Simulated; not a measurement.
## Molecular dynamics of Li7C4O12

The input (input.yaml):

```yaml
crystal:
  lattice:
    - [-8.526486, 0.0, 0.0]
    - [0.0, -5.07195, 0.0]
    - [-2.65455, 0.0, 5.737081]
  atoms:
    - { symbol: Li, position: [0.78942068, 0.55962522, 0.75350197] }
    - { symbol: Li, position: [0.1640294, 0.60567525, 0.71415892] }
    - { symbol: Li, position: [0.17247061, 0.45690959, 0.28718569] }
    - { symbol: Li, position: [0.81775418, 0.46984606, 0.25360163] }
    - { symbol: C, position: [0.03917775, 1.00439755, 0.16741225] }
    - { symbol: C, position: [-0.02993822, 0.11182038, 0.69073205] }
    - { symbol: O, position: [0.10730297, 0.7825908, 0.16810568] }
    - { symbol: O, position: [0.01224873, 0.36311263, 0.64992514] }
    - { symbol: O, position: [0.40833662, 0.61206946, 0.21737348] }
    - { symbol: O, position: [0.70542467, 0.54535947, 0.05793329] }
    - { symbol: O, position: [0.64805036, 0.46797695, 0.62204757] }
    - { symbol: O, position: [0.36467761, 0.52816775, 0.76489069] }
    - { symbol: Li, position: [0.31365931, 0.05898129, 0.7124301] }
    - { symbol: Li, position: [0.68333081, 0.11216149, 0.60433408] }
    - { symbol: Li, position: [0.58794749, 0.8796363, 0.12239364] }
    - { symbol: C, position: [0.53466049, 0.46072369, 0.17716837] }
    - { symbol: C, position: [0.51202879, 0.61812246, 0.69487317] }
    - { symbol: O, position: [0.52411211, 0.23686474, 0.26164306] }
    - { symbol: O, position: [0.52090649, 0.86243169, 0.73364069] }
    - { symbol: O, position: [0.86826057, 0.05298982, 0.25499934] }
    - { symbol: O, position: [0.1458935, 0.22701347, 0.09094657] }
    - { symbol: O, position: [0.09952527, 0.94824982, 0.68840307] }
    - { symbol: O, position: [0.80056191, 1.07607058, 0.77035983] }
basis:
  ecutwfc: 250.0
kpoints:
  mp_grid: { grid: [2, 2, 2] }
hamiltonian:
  xc: pbe
scf:
  occupations: { method: fermi_dirac, width: 0.05 }
  lower_state_search: "off"
  max_iter: 66
md:
  timestep: 1.5
  n_steps: 200
  ensemble: nvt_nose_hoover
  temperature: 1950.0
  initial_velocities: maxwell_boltzmann
  seed: 640243
  nose_hoover: { tau: 200.0, chain_length: 1 }
```

Run as:

```bash
$ dft run input.yaml --threads 1 --pin off --max-ram 3072MiB --backend cpu --events-out ev --progress --plain --runs-dir out
```

It goes on from the last frame of an earlier run, with new velocities.

Output, in part (step lines):

```
md step     0: t =     0.00 fs  T =  1950.0 K  F+E_penalty+E_count = -9228.10550447 eV  E_kin = 5.545254 eV  conserved = -9222.56025051 eV  (16 SCF iters)
md step     1: t =     1.50 fs  T =  1843.8 K  F+E_penalty+E_count = -9227.79728661 eV  E_kin = 5.243161 eV  conserved = -9222.55412928 eV  (16 SCF iters)
md step     2: t =     3.00 fs  T =  1703.6 K  F+E_penalty+E_count = -9227.38544456 eV  E_kin = 4.844619 eV  conserved = -9222.54086509 eV  (16 SCF iters)
md step     3: t =     4.50 fs  T =  1594.8 K  F+E_penalty+E_count = -9227.06830087 eV  E_kin = 4.535249 eV  conserved = -9222.53319021 eV  (16 SCF iters)
md step     4: t =     6.00 fs  T =  1554.0 K  F+E_penalty+E_count = -9226.95728817 eV  E_kin = 4.419262 eV  conserved = -9222.53834759 eV  (16 SCF iters)
md step     5: t =     7.50 fs  T =  1561.3 K  F+E_penalty+E_count = -9226.98377978 eV  E_kin = 4.439818 eV  conserved = -9222.54456578 eV  (10 SCF iters)
md step     6: t =     9.00 fs  T =  1583.4 K  F+E_penalty+E_count = -9227.04708579 eV  E_kin = 4.502648 eV  conserved = -9222.54542561 eV  (11 SCF iters)
md step     7: t =    10.50 fs  T =  1607.9 K  F+E_penalty+E_count = -9227.11549598 eV  E_kin = 4.572443 eV  conserved = -9222.54452700 eV  (9 SCF iters)
[... lines left out ...]
md step   200: t =   300.00 fs  T =  2156.3 K  F+E_penalty+E_count = -9225.81254916 eV  E_kin = 6.131952 eV  conserved = -9222.53740243 eV  (18 SCF iters)
```

The steps, from the saved trajectory:

```tsv
time (fs)	T (K)	potential energy less start (eV)	conserved less start (meV/atom)
0.0	1950	0.000	0.00
9.0	1583	1.058	0.64
18.0	1669	0.815	0.51
27.0	1296	1.884	0.48
36.0	1243	2.039	0.35
45.0	1131	2.383	0.72
54.0	890	3.094	1.04
63.0	1232	2.133	0.44
72.0	1306	1.960	0.60
81.0	1573	1.244	0.56
90.0	1129	2.570	1.19
99.0	1264	2.220	0.66
108.0	1360	2.001	0.63
117.0	1352	2.080	0.31
126.0	1417	1.955	0.11
135.0	1194	2.680	1.04
144.0	1628	1.507	0.21
153.0	1125	3.039	1.10
162.0	1272	2.695	0.95
171.0	1425	2.348	0.50
180.0	1379	2.576	0.82
189.0	1858	1.340	0.89
198.0	1840	1.532	0.69
207.0	1959	1.319	0.49
216.0	1737	2.127	1.40
225.0	1998	1.510	0.90
234.0	1979	1.736	1.34
243.0	2110	1.501	0.57
252.0	1628	3.027	1.33
261.0	1586	3.276	1.23
270.0	1776	2.857	0.95
279.0	1830	2.859	1.21
288.0	1871	2.892	1.13
297.0	2111	2.364	0.97
```

All steps were run. The conserved energy stayed within 1.6 meV per atom of its start (net change 0.99 meV per atom), so the integration is sound. The mean temperature of the second half is 10 % below the set value. A run of 0.3 ps of so small a system gives no equilibrium averages. The plane-wave cutoff is below what these datasets need, so energies and pressures aren't converged. Limits of this set-up: coarse k mesh, odd electron count without spin.

Mean squared displacements from the first frame to the last, about the centre of mass: Li 1.09 Å², C 0.33 Å², O 0.63 Å².

Last frame:

```xyz
23
Lattice="-8.5265 0.0000 0.0000 0.0000 -5.0720 0.0000 -2.6545 0.0000 5.7371" Properties=species:S:1:pos:R:3
Li -8.842 -3.161 3.729
Li -3.628 -2.497 3.654
Li -2.320 -3.193 0.435
Li -8.034 -2.375 1.251
C -0.266 -5.123 1.346
C -1.997 -0.790 4.225
O -0.773 -3.883 1.125
O -1.447 -1.850 4.916
O -3.773 -3.379 1.587
O -5.811 -3.052 0.514
O -7.662 -2.095 3.513
O -5.500 -2.070 4.134
Li -4.755 0.189 2.728
Li -7.080 -0.703 4.541
Li -5.936 -4.934 1.024
C -4.740 -2.625 1.096
C -6.488 -2.672 3.589
O -4.737 -1.366 1.294
O -6.326 -4.014 3.341
O -7.637 -0.240 1.523
O -1.271 -1.034 1.080
O -3.249 -5.741 4.132
O -9.705 -4.896 3.935
```

The run took 10 min on 1 thread of Intel(R) Xeon(R) Platinum 8488C (Sapphire Rapids), on a shared host, peak memory 0.54 GiB.
